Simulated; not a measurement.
# C3H7BCl2O: one molecule under many settings, part 2 of 2

Gaussian basis; the settings change from run to run.

## 6. B3LYP/def2-TZVPD

Options: atoms shaken by 0.08 Å, density fitting with def2-universal-jkfit, finite nuclei, D3(BJ) dispersion.

in.yaml

```yaml
crystal:
  periodic: [false, false, false]
  atoms:
    - {symbol: C, position_ang: [-0.046126, 0.071477, 1.450777]}
    - {symbol: C, position_ang: [0.087806, -0.213664, -0.056857]}
    - {symbol: C, position_ang: [1.079372, -1.264882, -0.223740]}
    - {symbol: O, position_ang: [0.131597, 0.717679, -0.776174]}
    - {symbol: B, position_ang: [-0.830939, 1.388810, -1.476184]}
    - {symbol: Cl, position_ang: [-2.436137, 1.074313, -1.174923]}
    - {symbol: Cl, position_ang: [-0.310739, 2.717594, -2.525482]}
    - {symbol: H, position_ang: [-0.234786, -0.619297, 2.254035]}
    - {symbol: H, position_ang: [0.926144, 0.631313, 1.652480]}
    - {symbol: H, position_ang: [-1.038699, 0.892477, 1.484044]}
    - {symbol: H, position_ang: [-1.101037, -0.837799, -0.308941]}
    - {symbol: H, position_ang: [1.059334, -2.240673, 0.545363]}
    - {symbol: H, position_ang: [1.953330, -0.714035, 0.002469]}
    - {symbol: H, position_ang: [1.137818, -1.683445, -1.327603]}
basis:
  gaussian: {orbitals: def2-TZVPD, fitting: {mean_field: def2-universal-jkfit}, nuclear_model: gaussian}
hamiltonian: {xc: {name: B3LYP}, dispersion: d3bj}
output: {forces: true}
```

Run with:

```console
dft run in.yaml --threads 4 --pin off --events-out ev --progress --plain --max-ram 11315MiB
```

Log (excerpt; [...] marks lines left out):

```text
Functional definition: B3LYP
  name "B3LYP"
  cite "Stephens, Devlin, Chabalowski & Frisch, J. Phys. Chem. 98, 11623 (1994) doi:10.1021/j100096a001"
  cite "Becke, Phys. Rev. A 38, 3098 (1988) doi:10.1103/PhysRevA.38.3098"
  cite "Lee, Yang & Parr, Phys. Rev. B 37, 785 (1988) doi:10.1103/PhysRevB.37.785"
  cite "Vosko, Wilk & Nusair, Can. J. Phys. 58, 1200 (1980) doi:10.1139/p80-159"
[...]
759 factors; integrals over basis functions are off by at most 8.7e-1 eV
[...]
mean field -30998.04502858 eV, -1139.1571435708 hartree, gradient 5.5e-5 eV, S^2 0.000000; 0 other end points of the search recorded, 0 dependent functions left out
[...]
reference -30998.04538743 eV, -1139.1571567584 hartree; 36, 36 occupied and 307, 307 virtual orbitals, 759 factors
Total energy: -30998.67403625 eV, -1139.1802591764 hartree
[...]
Atom 4 at    -0.830939     1.388810    -1.476184 Å, force     2.526509     0.857149     0.308104 eV/Å
Atom 5 at    -2.436137     1.074313    -1.174923 Å, force    -2.442917    -0.371860     0.030870 eV/Å
Atom 6 at    -0.310739     2.717594    -2.525482 Å, force    -0.011195    -0.351835     0.078207 eV/Å
Atom 7 at    -0.234786    -0.619297     2.254035 Å, force     0.030237    -0.884331    -0.495845 eV/Å
Atom 8 at     0.926144     0.631313     1.652480 Å, force    -1.245669    -0.246946     0.433291 eV/Å
Atom 9 at    -1.038699     0.892477     1.484044 Å, force     2.987197    -1.972738     0.332843 eV/Å
Atom 10 at    -1.101037    -0.837799    -0.308941 Å, force     2.560361     0.943035     0.773337 eV/Å
Atom 11 at     1.059334    -2.240673     0.545363 Å, force    -0.376535     2.832497    -2.032038 eV/Å
Atom 12 at     1.953330    -0.714035     0.002469 Å, force     1.927852    -0.032652    -0.004594 eV/Å
Atom 13 at     1.137818    -1.683445    -1.327603 Å, force    -0.021685     0.839580     2.151588 eV/Å
Dipole moment:     0.027109    -0.194150     0.164824 e Å
```

Run time: 3.8 s. Hardware: 4 threads of Intel Xeon 6975P-C, shared host; peak memory 0.8 GiB.

Largest force 17.687 eV/Å, dipole 1.23 D.

## 7. r2SCAN/cc-pVTZ-DK

Options: D4 dispersion.

in.yaml

```yaml
crystal:
  periodic: [false, false, false]
  atoms:
    - {symbol: C, position_ang: [-0.116225, 0.172459, 1.472901]}
    - {symbol: C, position_ang: [-0.056578, -0.354847, 0.057349]}
    - {symbol: C, position_ang: [1.089490, -1.310495, -0.173670]}
    - {symbol: O, position_ang: [0.129127, 0.752610, -0.840496]}
    - {symbol: B, position_ang: [-0.842715, 1.444383, -1.425451]}
    - {symbol: Cl, position_ang: [-2.555713, 1.078959, -1.205634]}
    - {symbol: Cl, position_ang: [-0.400337, 2.783104, -2.469274]}
    - {symbol: H, position_ang: [-0.239477, -0.653644, 2.176258]}
    - {symbol: H, position_ang: [0.806031, 0.703287, 1.719559]}
    - {symbol: H, position_ang: [-0.958189, 0.855703, 1.598413]}
    - {symbol: H, position_ang: [-1.003698, -0.841868, -0.193752]}
    - {symbol: H, position_ang: [0.983733, -2.184119, 0.472632]}
    - {symbol: H, position_ang: [2.042203, -0.825925, 0.050690]}
    - {symbol: H, position_ang: [1.109449, -1.648708, -1.210825]}
basis:
  gaussian: {orbitals: cc-pVTZ-DK}
hamiltonian: {xc: {name: r2SCAN}, dispersion: d4}
output: {forces: true}
```

The command is unchanged.

Log (excerpt; [...] marks lines left out):

```text
Functional definition: r2SCAN
  name "r2SCAN"
  cite "Furness, Kaplan, Ning, Perdew & Sun, J. Phys. Chem. Lett. 11, 8208 (2020) doi:10.1021/acs.jpclett.0c02405"
  cite "Furness, Kaplan, Ning, Perdew & Sun, J. Phys. Chem. Lett. 11, 9248 (2020) doi:10.1021/acs.jpclett.0c03077"
  parent r2scan
[...]
1851 factors; their error is unknown
[...]
mean field -31076.01801393 eV, -1142.0225979304 hartree, gradient 6.4e-5 eV, S^2 0.000000; 0 other end points of the search recorded, 0 dependent functions left out
[...]
reference -31076.01802669 eV, -1142.0225983994 hartree; 36, 36 occupied and 280, 280 virtual orbitals, 1851 factors
Total energy: -31076.11306366 eV, -1142.0260909435 hartree
Relativity: scalar
Atom 0 at    -0.116225     0.172459     1.472901 Å, force    -0.009085     0.058909     0.123932 eV/Å
[...]
Atom 4 at    -0.842715     1.444383    -1.425451 Å, force    -0.049739     0.038625    -0.028263 eV/Å
Atom 5 at    -2.555713     1.078959    -1.205634 Å, force    -0.176715    -0.037092     0.023785 eV/Å
Atom 6 at    -0.400337     2.783104    -2.469274 Å, force     0.050955     0.128082    -0.099250 eV/Å
Atom 7 at    -0.239477    -0.653644     2.176258 Å, force     0.004741     0.016024    -0.017615 eV/Å
Atom 8 at     0.806031     0.703287     1.719559 Å, force    -0.014419    -0.011571    -0.009967 eV/Å
Atom 9 at    -0.958189     0.855703     1.598413 Å, force     0.019499    -0.010277    -0.003304 eV/Å
Atom 10 at    -1.003698    -0.841868    -0.193752 Å, force     0.002492     0.005901    -0.002701 eV/Å
Atom 11 at     0.983733    -2.184119     0.472632 Å, force    -0.000105     0.024581    -0.015350 eV/Å
Atom 12 at     2.042203    -0.825925     0.050690 Å, force    -0.022033    -0.002794    -0.002719 eV/Å
Atom 13 at     1.109449    -1.648708    -1.210825 Å, force     0.001259     0.008345     0.023377 eV/Å
Dipole moment:     0.125664    -0.423487     0.368331 e Å
```

Wall time 4.1 s (4 threads of Intel Xeon 6975P-C, shared host).

Largest force 0.383 eV/Å, dipole 2.76 D.

## 8. BLYP/pcseg-2

Set apart from the defaults: atoms shaken by 0.15 Å, a point charge of 2.00 e beside it.

in.yaml

```yaml
crystal:
  periodic: [false, false, false]
  atoms:
    - {symbol: C, position_ang: [-0.030523, 0.219657, 1.657232]}
    - {symbol: C, position_ang: [0.092823, -0.533515, -0.073834]}
    - {symbol: C, position_ang: [1.050306, -1.439299, -0.203590]}
    - {symbol: O, position_ang: [0.129516, 0.989115, -0.597069]}
    - {symbol: B, position_ang: [-0.809380, 1.245019, -1.516352]}
    - {symbol: Cl, position_ang: [-2.664903, 1.111305, -1.152174]}
    - {symbol: Cl, position_ang: [-0.408769, 2.837129, -2.739499]}
    - {symbol: H, position_ang: [-0.224087, -0.480873, 2.323911]}
    - {symbol: H, position_ang: [0.685349, 0.827199, 1.934268]}
    - {symbol: H, position_ang: [-1.006720, 0.856322, 1.489082]}
    - {symbol: H, position_ang: [-0.872354, -0.806950, -0.271326]}
    - {symbol: H, position_ang: [1.054762, -2.308250, 0.467077]}
    - {symbol: H, position_ang: [1.829837, -0.995702, 0.233114]}
    - {symbol: H, position_ang: [1.021060, -1.592313, -0.882236]}
basis:
  gaussian: {orbitals: pcseg-2, point_charges: [{charge: 2.00, position_ang: [6.534, -0.664, -0.938]}]}
hamiltonian: {xc: {name: BLYP}}
```

Same command.

Log:

```text
Functional definition: BLYP
  name "BLYP"
  cite "Becke, Phys. Rev. A 38, 3098 (1988) doi:10.1103/PhysRevA.38.3098"
  cite "Lee, Yang & Parr, Phys. Rev. B 37, 785 (1988) doi:10.1103/PhysRevB.37.785"
  parameter beta = 0.0042
  parameter a = 0.04918
  parameter b = 0.132
  parameter c = 0.2533
  parameter d = 0.349
  exchange = b88_x(beta = beta)
  correlation = lyp_c(a = a, b = b, c = c, d = d)
1716 factors; their error is unknown
mean field evaluation 1: about -30964.3976 eV, gradient 1.0e2 eV
mean field evaluation 2: about -30872.8430 eV, gradient 2.1e2 eV
mean field evaluation 4: about -30986.7536 eV, gradient 2.3e1 eV
mean field evaluation 8: about -30987.7816 eV, gradient 4.1e-1 eV
mean field evaluation 16: about -30987.7035 eV, gradient 2.9e-3 eV
mean field -30987.70352927 eV, -1138.7771004809 hartree, gradient 8.3e-5 eV, S^2 0.000000; 0 other end points of the search recorded, 0 dependent functions left out
reference -30987.70397366 eV, -1138.7771168118 hartree; 36, 36 occupied and 280, 280 virtual orbitals, 1716 factors
Total energy: -30987.70397366 eV, -1138.7771168118 hartree
```

Run time: 2 s. Hardware: 4 threads of Intel Xeon 6975P-C, shared host.

## 9. r2SCAN0/def2-TZVP

This run has multiplicity 3, a point charge of 0.50 e beside it, D4 dispersion.

in.yaml

```yaml
crystal:
  periodic: [false, false, false]
  atoms:
    - {symbol: C, position_ang: [-0.116225, 0.172459, 1.472901]}
    - {symbol: C, position_ang: [-0.056578, -0.354847, 0.057349]}
    - {symbol: C, position_ang: [1.089490, -1.310495, -0.173670]}
    - {symbol: O, position_ang: [0.129127, 0.752610, -0.840496]}
    - {symbol: B, position_ang: [-0.842715, 1.444383, -1.425451]}
    - {symbol: Cl, position_ang: [-2.555713, 1.078959, -1.205634]}
    - {symbol: Cl, position_ang: [-0.400337, 2.783104, -2.469274]}
    - {symbol: H, position_ang: [-0.239477, -0.653644, 2.176258]}
    - {symbol: H, position_ang: [0.806031, 0.703287, 1.719559]}
    - {symbol: H, position_ang: [-0.958189, 0.855703, 1.598413]}
    - {symbol: H, position_ang: [-1.003698, -0.841868, -0.193752]}
    - {symbol: H, position_ang: [0.983733, -2.184119, 0.472632]}
    - {symbol: H, position_ang: [2.042203, -0.825925, 0.050690]}
    - {symbol: H, position_ang: [1.109449, -1.648708, -1.210825]}
basis:
  gaussian: {orbitals: def2-TZVP, point_charges: [{charge: 0.50, position_ang: [5.998, -0.045, -0.032]}]}
magnetization: {spin_polarized: true, initial_magnetization: 2}
hamiltonian: {xc: {name: r2SCAN0}, dispersion: d4}
output: {forces: true}
```

Launched as before.

Log (excerpt; [...] marks lines left out):

```text
Functional definition: r2SCAN0
  name "r2SCAN0"
  cite "Bursch, Neugebauer, Ehlert & Grimme, J. Chem. Phys. 156, 134105 (2022) doi:10.1063/5.0086040"
  cite "Furness, Kaplan, Ning, Perdew & Sun, J. Phys. Chem. Lett. 11, 8208 (2020) doi:10.1021/acs.jpclett.0c02405"
  cite "Furness, Kaplan, Ning, Perdew & Sun, J. Phys. Chem. Lett. 11, 9248 (2020) doi:10.1021/acs.jpclett.0c03077"
  parent r2scan
[...]
1704 factors; their error is unknown
[...]
mean field -30988.27296391 eV, -1138.7980268179 hartree, gradient 9.3e-6 eV, S^2 2.012928; 6 other end points of the search recorded, 0 dependent functions left out
[...]
reference -30988.27297695 eV, -1138.7980272972 hartree; 37, 35 occupied and 234, 236 virtual orbitals, 1704 factors
Total energy: -30988.38334960 eV, -1138.8020834171 hartree
Atom 0 at    -0.116225     0.172459     1.472901 Å, force    -0.103233     0.416657     0.458429 eV/Å
[...]
Atom 4 at    -0.842715     1.444383    -1.425451 Å, force    -3.215758     1.764196    -1.602132 eV/Å
Atom 5 at    -2.555713     1.078959    -1.205634 Å, force    -0.790283    -0.019360     0.104237 eV/Å
Atom 6 at    -0.400337     2.783104    -2.469274 Å, force     0.218127     0.635511    -0.579686 eV/Å
Atom 7 at    -0.239477    -0.653644     2.176258 Å, force     0.015600     0.012569    -0.208102 eV/Å
Atom 8 at     0.806031     0.703287     1.719559 Å, force    -0.140281    -0.072422    -0.070977 eV/Å
Atom 9 at    -0.958189     0.855703     1.598413 Å, force     0.156122    -0.098502    -0.078551 eV/Å
Atom 10 at    -1.003698    -0.841868    -0.193752 Å, force    -0.081983     0.121614     0.039282 eV/Å
Atom 11 at     0.983733    -2.184119     0.472632 Å, force    -0.003034     0.138964    -0.068831 eV/Å
Atom 12 at     2.042203    -0.825925     0.050690 Å, force    -0.118031    -0.033498    -0.001342 eV/Å
Atom 13 at     1.109449    -1.648708    -1.210825 Å, force    -0.042773     0.073890     0.157626 eV/Å
Dipole moment:     0.152403    -0.498441     0.470169 e Å
```

Run time: 33 s. Hardware: 4 threads of Intel Xeon 6975P-C, shared host; peak memory 1.8 GiB.

Largest force 5.825 eV/Å, dipole 3.37 D, ⟨S²⟩ 2.013.

## 10. All runs side by side

```csv
level,charge,multiplicity,geometry,functions,energy (eV),time
PBE-QIDH/cc-pVTZ-DK,0,3,relaxed,316,-31052.758,3 min
PBEsol/x2c-TZVPPall,0,1,"shaken, point charge",337,-30988.999,3 s
B2PLYP/cc-pVTZ,0,1,shaken,316,-30980.105,23 s
BCCD(T)/6-31G*,0,1,shaken,127,-31013.183,21 s
B3LYP/def2-TZVPD,0,1,shaken,343,-30998.674,3.8 s
r2SCAN/cc-pVTZ-DK,0,1,relaxed,316,-31076.113,4.1 s
BLYP/pcseg-2,0,1,"shaken, point charge",316,-30987.704,2 s
r2SCAN0/def2-TZVP,0,3,"relaxed, point charge",271,-30988.383,33 s
```

## 11. Outcome

What follows sums up all 2 parts.

| quantity | value |
| --- | --- |
| runs | 8 |
| quickest | BLYP/pcseg-2, 2 s |
| slowest | PBE-QIDH/cc-pVTZ-DK, 3 min |

What this shows: The runs differ in state or geometry as well as level, so their energies can't be set against each other. PBE-QIDH/cc-pVTZ-DK took 88 times as long as BLYP/pcseg-2. The jobs differ in tasks and options as well as level. At the PBE0-D4/def2-TZVP geometry and in the same state, runs without warnings or point charges leave forces up to 0.38 eV/Å (r2SCAN/cc-pVTZ-DK), against 17.7 eV/Å where the atoms were moved.
